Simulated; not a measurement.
**SrHgN: one candidate of a structure search**

Aim: relax a trial structure of SrHgN and see where it ends.

Program: an electronic-structure code. Level of theory: DFT PBE, scalar-relativistic, plane waves, PAW. These are calculated values, not measurements.

## Step 1: Starting point

It takes space group P-6m2 (No. 187, hexagonal). The conventional cell has a = 4.478 Å, b = 4.478 Å, c = 4.009 Å, α = 90.00°, β = 90.00°, γ = 120.00°. Around Sr (site symmetry -6m2) lie 6 N at 3.27 Å and 6 Hg at 3.27 Å. Around Hg (site symmetry -6m2) lie 3 N at 2.59 Å. N (site symmetry -6m2) has 3 Hg at 2.59 Å and 6 Sr at 3.27 Å as nearest neighbours.

Coordinates:

```xyz
3
Lattice="4.4779 0.0000 0.0000 -2.2389 3.8779 0.0000 0.0000 0.0000 4.0091" Properties=species:S:1:pos:R:3 pbc="T T T"
Sr    2.2389    1.2926    0.0000
Hg    0.0000    0.0000    2.0045
N     0.0000    2.5853    2.0045
```

Recipe of the guess: species swapped into a database cell of ErCuSi (P-6m2, No. 187), with Sr on the Er sites, N on the Si sites and Hg on the Cu sites. The dimensions are guesses.

## Step 2: Probe: one point on a coarse mesh

Contents of input.yaml:

```yaml
crystal:
  lattice:
    - [4.47785632, 0.0, 0.0]
    - [-2.23892816, 3.87793732, 0.0]
    - [0.0, 0.0, 4.00908945]
  atoms:
    - { symbol: Sr, position: [0.66666667, 0.33333333, 0.0] }
    - { symbol: Hg, position: [0.0, 0.0, 0.5] }
    - { symbol: "N", position: [0.33333333, 0.66666667, 0.5] }
basis:
  ecutwfc: 420
kpoints:
  mp_grid: { grid: [6, 6, 4] }
hamiltonian:
  xc: pbe
scf:
  occupations: { method: gaussian, width: 0.1 }
  lower_state_search: "off"
output:
  forces: true
  stress: true
  eigenvalues: true
```

The run is started by

```sh
$ dft run input.yaml --threads 1 --pin off --max-ram 2560MiB --backend cpu --events-out ev --progress --plain --runs-dir out
```

What it wrote:

```text
[... 35 lines left out ...]
SCF 1 converged in 7 iterations: F = -17740.549979 eV  dr2 = 8.43e-8
SCF converged after 7 iterations
Free energy (F): -17740.549979 eV
Harris-Foulkes:  -17740.549979 eV  (|F-HF|=9.95e-9)
Internal energy: -17740.534538 eV  (E = F + TS)
E sigma→0 (E₀):  -17740.542258 eV
Entropy (-TS):   -0.015441 eV (-5.147 meV/atom)
Fermi energy:    9.769364 eV
--- Per-component energies (eV) ---
  E_band       = -558.197104
  E_kinetic    = 969.319655
  E_local      = -4006.334733  (includes V_loc(G=0)·N_el)
  E_nonlocal   = 319.532029
  E_hartree    = 1578.262580
  E_xc         = -451.893294
  E_vxc        = -498.028861  (∫ρ·V_xc dr)
  E_paw        = -12764.385827  (= ΣΔE_a)
  E_vpaw       = -499.201626  (= ΣTr[D̂ρ^β])
  E_aug_tail   = 0.001021  (compensation charges beyond the density's cutoff)
  E_ewald      = -3385.035970
  E_smearing   = -0.015441  (= −TS)
  E_closure    = 0.000000  (closes the sum)
  Σ components = -17740.549979   (vs F -17740.549979, Δ=0.00e0)
--- Forces (eV/Å), atoms counted from 1 ---
  atom   1  Sr     0.00000000    -0.00000000     0.00000000
  atom   2  Hg     0.00000000     0.00000000    -0.00000000
  atom   3  N      0.00000000     0.00000000    -0.00000000
  max |Σ_I F_I| component: 1.67e-16 eV/Å
--- Stress (GPa, compression-positive) ---
       -6.650220       0.000000       0.000000
        0.000000      -6.650220      -0.000000
        0.000000      -0.000000       0.400654
  P = ⅓ Tr σ = -4.2999 GPa (-42.999 kbar)
--- Band table (eV; the first three rows and the last of 21) ---
  k-point 0: bands = ["-105.3352", "-53.8439", "-53.7348", "-53.7348", "-25.9023", "-7.8641", "-7.8641", "-7.8573", "-2.9494", "2.4759", "2.5810", "2.5810", "2.7692", "2.7692", "5.7904", "8.5850", "8.5850", "8.9606", "11.7560", "12.9975", "12.9975", "14.9328"]
  k-point 1: bands = ["-105.3352", "-53.8442", "-53.7348", "-53.7348", "-25.8961", "-7.9934", "-7.8530", "-7.8530", "-2.8188", "2.5356", "2.5356", "2.7316", "2.7316", "2.7404", "6.1221", "8.1923", "8.7820", "8.7820", "11.9617", "12.6565", "12.6565", "14.4009"]
  k-point 2: bands = ["-105.3352", "-53.8445", "-53.7347", "-53.7347", "-25.8899", "-8.1228", "-7.8419", "-7.8419", "-2.6924", "2.5116", "2.5116", "2.6729", "2.6729", "3.0391", "6.6363", "7.4296", "8.9766", "8.9766", "11.1477", "12.6733", "12.6733", "13.5852"]
  k-point 20: bands = ["-105.3352", "-53.8445", "-53.7349", "-53.7349", "-25.8847", "-8.0579", "-7.9168", "-7.9100", "-2.5972", "2.6217", "2.6675", "2.7849", "2.8680", "3.1691", "4.8932", "7.4726", "8.3135", "9.7841", "11.4083", "12.0879", "14.6753", "15.0235"]
```

Run time: 2.8 s. Hardware: 1 thread of Arm Neoverse V2, shared host; peak memory 0.32 GiB.

From the probe: pressure -4.3 GPa, largest force 0.00 eV/Å, gap on this mesh none (metal). A cheap, loose relaxation comes first.

## Step 3: Rough relaxation on the coarse mesh

Changes to input.yaml since step 2:

```diff
@@ -22 +22,6 @@
   eigenvalues: true
+relax:
+  adjacent_minimum: "off"
+  f_tol: 0.04
+  max_steps: 70
+  cell: { stress_tol: 0.4 }
```

The run is started by

```sh
$ dft run input.yaml --threads 1 --pin off --max-ram 2560MiB --backend cpu --events-out ev --progress --plain --runs-dir out
```

What it wrote:

```text
Warning: RAYON_NUM_THREADS=1 ignored (pool sized by the plan → 1); use --threads N
Engine: dft, aarch64-unknown-linux-gnu
Pseudopotentials: kind: paw
Pseudopotential: Sr, paw, valence charge 10, recommended cutoff 420 eV (normal), Sr.paw
Pseudopotential: Hg, paw, valence charge 20, recommended cutoff 420 eV (normal), Hg.paw
Pseudopotential: N, paw, valence charge 5, recommended cutoff 420 eV (normal), N.paw
Functional definition: PBE
  parameter kappa = 0.804
  parameter beta = 0.06672455060314922
  exchange = pbe_x(kappa = kappa, mu = beta*pi^2/3)
  correlation = pbe_c(beta = beta)
Crystal: 3 atoms, lattice volume = 69.617 Å³
Basis set: ecut = 420 eV, 1351 PW (Γ), exchange–correlation on 60×60×54 points (8 copies of the dense FFT grid, shifted against one another)
Bands: 22, of which v1, the nominal top of the filled ones, is band 18 counted from 1 (17 counted from 0)
Symmetry: 12 space group operations
Space group: P-6m2 (ITA 187), of the structure as read, at distance tolerance 4.1e-5 Å
k-points: 21 of 144 (time reversal used)
Non-local potential: Sr, projectors of the file, l = 0: 3, l = 1: 2, l = 2: 2
Non-local potential: Hg, projectors of the file, l = 0: 3, l = 1: 2, l = 2: 2, l = 3: 1
Non-local potential: N, projectors of the file, l = 0: 2, l = 1: 2, l = 2: 1
PAW form: soft (Blöchl's): semilocal exchange-correlation on the pseudo side does not see the compensation charge
PAW one-centre angular grid: Sr, 110 points (default); XC on 64 Gauss nodes
PAW one-centre angular grid: Hg, 590 points (default); XC on 64 Gauss nodes
PAW one-centre angular grid: N, 110 points (default); XC on 64 Gauss nodes
Initial density: superposition of atomic densities (neutral atoms: chi_scale 0, normalization atom), corrected by the library's trained network
Initial wavefunctions: pseudopotential atomic-orbital guess
Functional: x = pbe(κ = 0.804, μ = 0.2195149727645171), c = pbe(β = 0.06672455060314922)
SCF iter   1: F=—  HF=-17740.549119 eV  |F-HF|=—  |Δ(HF+E_count)|=         —  Δρ=5.45e-3  dr2=9.34e-3  ethr=1.77e-3  ⟨swp⟩=6.4  Hψ=2415  notcnv=0
preconditioner: auto → Kerker (q_TF=auto, 2.433 Å⁻¹)  [metal: Δε(μ)=0.075 eV  Ē_g=11.556 eV  σ=0.100 eV  W_gap=0.36  n_scr=20 (ndim 8)  ℏωp=22.3 eV  f_vac=0.000  D(μ)=3.02/eV (n_scr^D=20)]
SCF iter   2: F=—  HF=-17740.550941 eV  |F-HF|=—  |Δ(HF+E_count)|=   1.82e-3  Δρ=2.99e-3  dr2=5.08e-3  ethr=2.67e-5  ⟨swp⟩=2.2  Hψ=803  notcnv=0
SCF iter   3: F=—  HF=-17740.550022 eV  |F-HF|=—  |Δ(HF+E_count)|=   9.19e-4  Δρ=7.36e-4  dr2=4.97e-4  ethr=1.45e-5  ⟨swp⟩=2.7  Hψ=658  notcnv=0
SCF iter   4: F=—  HF=-17740.549950 eV  |F-HF|=—  |Δ(HF+E_count)|=   7.24e-5  Δρ=2.31e-4  dr2=8.08e-5  ethr=1.42e-6  ⟨swp⟩=2.3  Hψ=600  notcnv=0
SCF iter   5: F=—  HF=-17740.549980 eV  |F-HF|=—  |Δ(HF+E_count)|=   2.95e-5  Δρ=9.95e-5  dr2=1.40e-5  ethr=2.31e-7  ⟨swp⟩=2.0  Hψ=559  notcnv=0
SCF iter   6: F=—  HF=-17740.549979 eV  |F-HF|=—  |Δ(HF+E_count)|=   7.34e-7  Δρ=4.13e-5  dr2=1.98e-6  ethr=4.00e-8  ⟨swp⟩=2.2  Hψ=571  notcnv=0
SCF iter   7: F=-17740.549979 eV  HF=-17740.549979 eV  |F-HF|=9.96e-9  |Δ(HF+E_count)|=   1.90e-7  Δρ=9.06e-6  dr2=8.44e-8  ethr=2.86e-10  ⟨swp⟩=5.3  Hψ=2518  notcnv=0
SCF 1 converged in 7 iterations: F = -17740.549979 eV  dr2 = 8.44e-8
relax step   1: F+E_penalty+E_count = -17740.54997858 eV  Δ(F+E_penalty+E_count) = +0.000e0 eV  max|allowed force component| = 1.264e-16 eV/Å  Δτ_max = 0.0000 Å  P = -4.300 GPa  Ω = 69.617 Å³  (7 SCF iters, dr2 threshold 1.00e-7 eV, accepted)
Crystal: 3 atoms, lattice volume = 63.912 Å³
Basis set: ecut = 420 eV, 1231 PW (Γ), exchange–correlation on 60×60×54 points (8 copies of the dense FFT grid, shifted against one another)
Initial density: handed on by an earlier stage of this run
Initial wavefunctions: those handed on with the density
iter 1 solved again at ethr=2.18e-4 eV; its pass at ethr=3.10e-3 eV (dr2=7.63e-2 eV) is discarded
SCF iter   1: F=—  HF=-17740.758289 eV  |F-HF|=—  |Δ(HF+E_count)|=         —  Δρ=7.79e-3  dr2=7.76e-2  ethr=2.18e-4  ⟨swp⟩=1.0  Hψ=2918  notcnv=0
preconditioner: auto → Kerker (q_TF=auto, 2.468 Å⁻¹)  [metal: Δε(μ)=0.076 eV  Ē_g=11.802 eV  σ=0.100 eV  W_gap=0.41  n_scr=20 (ndim 8)  ℏωp=23.2 eV  f_vac=0.000  D(μ)=2.40/eV (n_scr^D=20)]
SCF iter   2: F=—  HF=-17740.743159 eV  |F-HF|=—  |Δ(HF+E_count)|=   1.51e-2  Δρ=4.31e-3  dr2=2.88e-2  ethr=2.18e-4  ⟨swp⟩=1.0  Hψ=462  notcnv=0
preconditioner: auto → Resta (q_TF=auto, 2.468 Å⁻¹)  ε∞=4.8  [insulator: Δε(μ)=0.098 eV  Ē_g=11.850 eV  σ=0.100 eV  W_gap=0.51  n_scr=20 (ndim 8)  ℏωp=23.2 eV  f_vac=0.000  D(μ)=2.31/eV (n_scr^D=20)  ε∞_Penn≈4.8]
SCF iter   3: F=—  HF=-17740.733696 eV  |F-HF|=—  |Δ(HF+E_count)|=   9.46e-3  Δρ=9.71e-4  dr2=1.22e-3  ethr=8.22e-5  ⟨swp⟩=2.0  Hψ=622  notcnv=0
SCF iter   4: F=—  HF=-17740.733443 eV  |F-HF|=—  |Δ(HF+E_count)|=   2.53e-4  Δρ=3.06e-4  dr2=4.94e-5  ethr=3.48e-6  ⟨swp⟩=2.4  Hψ=805  notcnv=0
SCF iter   5: F=—  HF=-17740.733498 eV  |F-HF|=—  |Δ(HF+E_count)|=   5.44e-5  Δρ=6.00e-5  dr2=1.81e-6  ethr=1.41e-7  ⟨swp⟩=2.4  Hψ=829  notcnv=0
SCF iter   6: F=-17740.733498 eV  HF=-17740.733498 eV  |F-HF|=2.59e-8  |Δ(HF+E_count)|=   7.40e-7  Δρ=8.05e-6  dr2=5.76e-8  ethr=8.57e-10  ⟨swp⟩=7.8  Hψ=2272  notcnv=0
SCF 2 converged in 6 iterations: F = -17740.733498 eV  dr2 = 5.76e-8
relax step   2: F+E_penalty+E_count = -17740.73349832 eV  Δ(F+E_penalty+E_count) = -1.835e-1 eV  max|allowed force component| = 1.619e-16 eV/Å  Δτ_max = 0.0000 Å  P = -0.254 GPa  Ω = 63.912 Å³  energy of the carried Pulay correction = +4.950e-3 eV  (6 SCF iters, dr2 threshold 3.00e-7 eV, accepted)
Crystal: 3 atoms, lattice volume = 63.834 Å³
Basis set: ecut = 420 eV, 1207 PW (Γ), exchange–correlation on 60×60×54 points (8 copies of the dense FFT grid, shifted against one another)
iter 1 solved again at ethr=1.48e-5 eV; its pass at ethr=3.10e-3 eV (dr2=5.17e-3 eV) is discarded
SCF iter   1: F=—  HF=-17740.746882 eV  |F-HF|=—  |Δ(HF+E_count)|=         —  Δρ=2.97e-3  dr2=5.41e-3  ethr=1.48e-5  ⟨swp⟩=2.2  Hψ=2862  notcnv=0
preconditioner: auto → Kerker (q_TF=auto, 2.468 Å⁻¹)  [metal: Δε(μ)=0.062 eV  Ē_g=11.926 eV  σ=0.100 eV  W_gap=0.34  n_scr=20 (ndim 8)  ℏωp=23.2 eV  f_vac=0.000  D(μ)=2.53/eV (n_scr^D=20)]
SCF iter   2: F=—  HF=-17740.746096 eV  |F-HF|=—  |Δ(HF+E_count)|=   7.86e-4  Δρ=1.54e-3  dr2=1.65e-3  ethr=1.48e-5  ⟨swp⟩=1.8  Hψ=484  notcnv=0
SCF iter   3: F=—  HF=-17740.745704 eV  |F-HF|=—  |Δ(HF+E_count)|=   3.91e-4  Δρ=3.69e-4  dr2=1.49e-4  ethr=4.71e-6  ⟨swp⟩=2.0  Hψ=517  notcnv=0
SCF iter   4: F=—  HF=-17740.745775 eV  |F-HF|=—  |Δ(HF+E_count)|=   7.03e-5  Δρ=1.16e-4  dr2=1.64e-5  ethr=4.27e-7  ⟨swp⟩=2.1  Hψ=685  notcnv=0
SCF iter   5: F=—  HF=-17740.745776 eV  |F-HF|=—  |Δ(HF+E_count)|=   1.43e-6  Δρ=4.49e-5  dr2=1.15e-6  ethr=4.68e-8  ⟨swp⟩=2.3  Hψ=725  notcnv=0
SCF iter   6: F=-17740.745776 eV  HF=-17740.745776 eV  |F-HF|=1.61e-8  |Δ(HF+E_count)|=   2.69e-7  Δρ=1.23e-5  dr2=1.61e-7  ethr=8.57e-10  ⟨swp⟩=6.8  Hψ=2090  notcnv=0
SCF 3 converged in 6 iterations: F = -17740.745776 eV  dr2 = 1.61e-7
relax step   3: F+E_penalty+E_count = -17740.74577645 eV  Δ(F+E_penalty+E_count) = -1.228e-2 eV  max|allowed force component| = 3.392e-17 eV/Å  Δτ_max = 0.0000 Å  P = +0.145 GPa  Ω = 63.834 Å³  energy of the carried Pulay correction = +4.715e-3 eV  (6 SCF iters, dr2 threshold 3.00e-7 eV, accepted)
Basis set: ecut = 420 eV, 1207 PW (Γ), exchange–correlation on 60×60×60 points (8 copies of the dense FFT grid, shifted against one another)
Initial wavefunctions: pseudopotential atomic-orbital guess (no wavefunctions were taken with the density)
iter 1 solved again at ethr=4.48e-6 eV; its pass at ethr=3.10e-3 eV (dr2=1.57e-3 eV) is discarded
SCF iter   1: F=—  HF=-17740.744043 eV  |F-HF|=—  |Δ(HF+E_count)|=         —  Δρ=2.95e-4  dr2=5.62e-6  ethr=4.48e-6  ⟨swp⟩=3.1  Hψ=3457  notcnv=0
eigensolver tolerance schedule: the retry pair's looser diagonalisation over-reported the residual by 278.11 of it (diagonalisation noise at 0.67 of the residual, at the tolerance the schedule requests for it); recorded, not acted on — ethr = c·dr2/N_el stays at c = 1.0e-1
preconditioner: auto → Kerker (q_TF=auto, 2.468 Å⁻¹)  [metal: Δε(μ)=0.050 eV  Ē_g=11.935 eV  σ=0.100 eV  W_gap=0.27  n_scr=20 (ndim 8)  ℏωp=23.2 eV  f_vac=0.000  D(μ)=2.44/eV (n_scr^D=20)]
SCF iter   2: F=—  HF=-17740.744166 eV  |F-HF|=—  |Δ(HF+E_count)|=   1.23e-4  Δρ=1.53e-4  dr2=1.44e-6  ethr=1.60e-8  ⟨swp⟩=2.1  Hψ=821  notcnv=0
SCF iter   3: F=—  HF=-17740.744213 eV  |F-HF|=—  |Δ(HF+E_count)|=   4.71e-5  Δρ=1.44e-5  dr2=5.86e-8  ethr=4.11e-9  ⟨swp⟩=2.0  Hψ=667  notcnv=0
SCF iter   4: F=—  HF=-17740.744213 eV  |F-HF|=—  |Δ(HF+E_count)|=   1.90e-7  Δρ=3.60e-6  dr2=1.58e-8  ethr=1.67e-10  ⟨swp⟩=2.0  Hψ=665  notcnv=0
iter 5 did not close the SCF: its close was put off for the readings that it lacked (scf_convergence_deferred on its scf_iter line)
SCF iter   5: F=-17740.744213 eV  HF=-17740.744213 eV  |F-HF|=1.09e-10  |Δ(HF+E_count)|=   7.23e-9  Δρ=1.11e-6  dr2=1.48e-9  ethr=4.50e-11  ⟨swp⟩=2.0  Hψ=517  notcnv=0
SCF iter   6: F=-17740.744213 eV  HF=-17740.744213 eV  |F-HF|=1.46e-11  |Δ(HF+E_count)|=  4.40e-10  Δρ=2.71e-7  dr2=5.17e-11  ethr=4.22e-12  ⟨swp⟩=3.0  Hψ=1867  notcnv=0
SCF 4 converged in 6 iterations: F = -17740.744213 eV  dr2 = 5.17e-11
relax step   4: F+E_penalty+E_count = -17740.74421284 eV  Δ(F+E_penalty+E_count) = +1.564e-3 eV  max|allowed force component| = 2.467e-17 eV/Å  Δτ_max = 0.0000 Å  P = +0.101 GPa  Ω = 63.834 Å³  stress off target by 2.08e-1 GPa  SCF on the basis re-selected at this cell (its energy is not comparable with the rows above)  (6 SCF iters)
basis re-selected at this cell: Δ(F+E_penalty+E_count) = +1.564e-3 eV, ΔP = -0.043 GPa vs the last step (what re-selecting the basis moved, of the pressure what is left beyond the Pulay correction that the steps carried, after the strain that the cell walked since its last selection, with what the two solves' SCF thresholds leave and, on support functions, any second-order correction that the steps lacked; it is no measure of the basis error at this ecutwfc). The dense FFT grid was sized anew with the basis: this SCF ran on 30×30×30 points, the steps before it on 30×30×27, so part of this shift can come from that change (see relax.cell in the input reference). This SCF's stress stands 2.08e-1 GPa from its target on what of the cell is left free (relax.cell.stress_tol is 4.00e-1 GPa) and its largest allowed force component is 2.47e-17 eV/Å (relax.f_tol is 4.00e-2 eV/Å): within both
SCF converged after 6 iterations
Free energy (F): -17740.744213 eV
Harris-Foulkes:  -17740.744213 eV  (|F-HF|=1.46e-11)
Internal energy: -17740.732035 eV  (E = F + TS)
E sigma→0 (E₀):  -17740.738124 eV
Entropy (-TS):   -0.012177 eV (-4.059 meV/atom)
Fermi energy:    11.290081 eV
--- Per-component energies (eV) ---
  E_band       = -517.708164
  E_kinetic    = 973.056798
  E_local      = -3891.519254  (includes V_loc(G=0)·N_el)
  E_nonlocal   = 319.243488
  E_hartree    = 1540.089174
  E_xc         = -453.460246
  E_vxc        = -500.221201  (∫ρ·V_xc dr)
  E_paw        = -12764.141590  (= ΣΔE_a)
  E_vpaw       = -498.447450  (= ΣTr[D̂ρ^β])
  E_aug_tail   = 0.001029  (compensation charges beyond the density's cutoff)
  E_ewald      = -3464.001434
  E_smearing   = -0.012177  (= −TS)
  E_closure    = -0.000000  (closes the sum)
  Σ components = -17740.744213   (vs F -17740.744213, Δ=0.00e0)
--- Forces (eV/Å), atoms counted from 1 ---
  atom   1  Sr    -0.00000000     0.00000000     0.00000000
  atom   2  Hg    -0.00000000     0.00000000     0.00000000
  atom   3  N     -0.00000000     0.00000000     0.00000000
  max |Σ_I F_I| component: 6.94e-17 eV/Å
--- Stress (GPa, compression-positive) ---
        0.208282       0.000000       0.000000
        0.000000       0.208282       0.000000
        0.000000       0.000000      -0.112209
  P = ⅓ Tr σ = 0.1015 GPa (1.015 kbar)
--- Band table (eV; the first three rows and the last of 21) ---
  k-point 0: bands = ["-104.1612", "-52.6837", "-52.5591", "-52.5591", "-24.4613", "-6.4789", "-6.4152", "-6.4152", "-2.3900", "3.4889", "3.4889", "3.6402", "3.8992", "3.8992", "7.5985", "9.5253", "10.0009", "10.0009", "12.7796", "14.5110", "14.5110", "16.2620"]
  k-point 1: bands = ["-104.1612", "-52.6838", "-52.5591", "-52.5591", "-24.4571", "-6.6124", "-6.4084", "-6.4084", "-2.2286", "3.4460", "3.4460", "3.8818", "3.8818", "3.8850", "7.6136", "9.1213", "10.1591", "10.1591", "12.9040", "14.2534", "14.2534", "15.8173"]
  k-point 2: bands = ["-104.1612", "-52.6840", "-52.5591", "-52.5591", "-24.4529", "-6.7371", "-6.4016", "-6.4016", "-2.0744", "3.4142", "3.4142", "3.8522", "3.8522", "4.1811", "7.3685", "9.1241", "10.3185", "10.3185", "12.3815", "14.5082", "14.5082", "14.8348"]
  k-point 20: bands = ["-104.1612", "-52.6840", "-52.5595", "-52.5595", "-24.4392", "-6.6047", "-6.5493", "-6.5400", "-1.9357", "3.7710", "3.7902", "3.8157", "3.9852", "4.5325", "5.6118", "8.1794", "9.3420", "11.0903", "13.2646", "13.8473", "16.1961", "16.5121"]
--- Relaxed structure (3 steps of the walk, 3 accepted, 1 SCFs on fresh bases) ---
  F+E_penalty+E_count = -17740.74421284 eV   max|allowed force component| = 2.467e-17 eV/Å   (the final SCF, on the basis selected at the relaxed cell)
  cell:  # Å, volume = 63.8343 Å³
    - [4.195703649490688, 0.0, 0.0]
    - [-2.097851824745344, 3.6335859472100154, -1.3351654332742107e-18]
    - [0.0, -1.380320826662452e-18, 4.187107859842361]
  atoms:
    - { symbol: Sr, position: [0.6666666666666666, 0.3333333333333333, -5.416677968589101e-34] }
    - { symbol: Hg, position: [1.8657446336251347e-33, 4.044452883213195e-33, 0.5] }
    - { symbol: N, position: [0.3333333333333333, 0.6666666666666666, 0.5] }
```

Wall time 13 s (1 thread of Arm Neoverse V2, shared host); peak memory 0.34 GiB.

The steps of the relaxation:

| step | energy from step 1 (eV/cell) | largest force component (eV/Å) | pressure (GPa) | volume (Å³) |
| --- | --- | --- | --- | --- |
| 1 | 0.0000 | 0.0000 | -4.30 | 69.62 |
| 2 | -0.1835 | 0.0000 | -0.25 | 63.91 |
| 3 | -0.1958 | 0.0000 | 0.14 | 63.83 |
| 4 | -0.1942 | 0.0000 | 0.10 | 63.83 |

Step 1 is the start. Step 4 repeats the geometry before it on a plane-wave basis chosen anew for that cell, so its energy need not be comparable with the rows above.

|  | before | after | change |
| --- | --- | --- | --- |
| a (Å) | 4.478 | 4.196 | -6.3 % |
| b (Å) | 4.478 | 4.196 | -6.3 % |
| c (Å) | 4.009 | 4.187 | +4.4 % |
| volume (Å³/atom) | 23.21 | 21.28 | -8.3 % |
| shortest distance (Å) | 2.585 | 2.422 | -6.3 % |
| space group (0.01 Å) | P-6m2 | P-6m2 | same |

Forces and stress were held to the start's 12 operations: a distortion of lower symmetry was not tested.

(Part 1 of 2 ends here.)
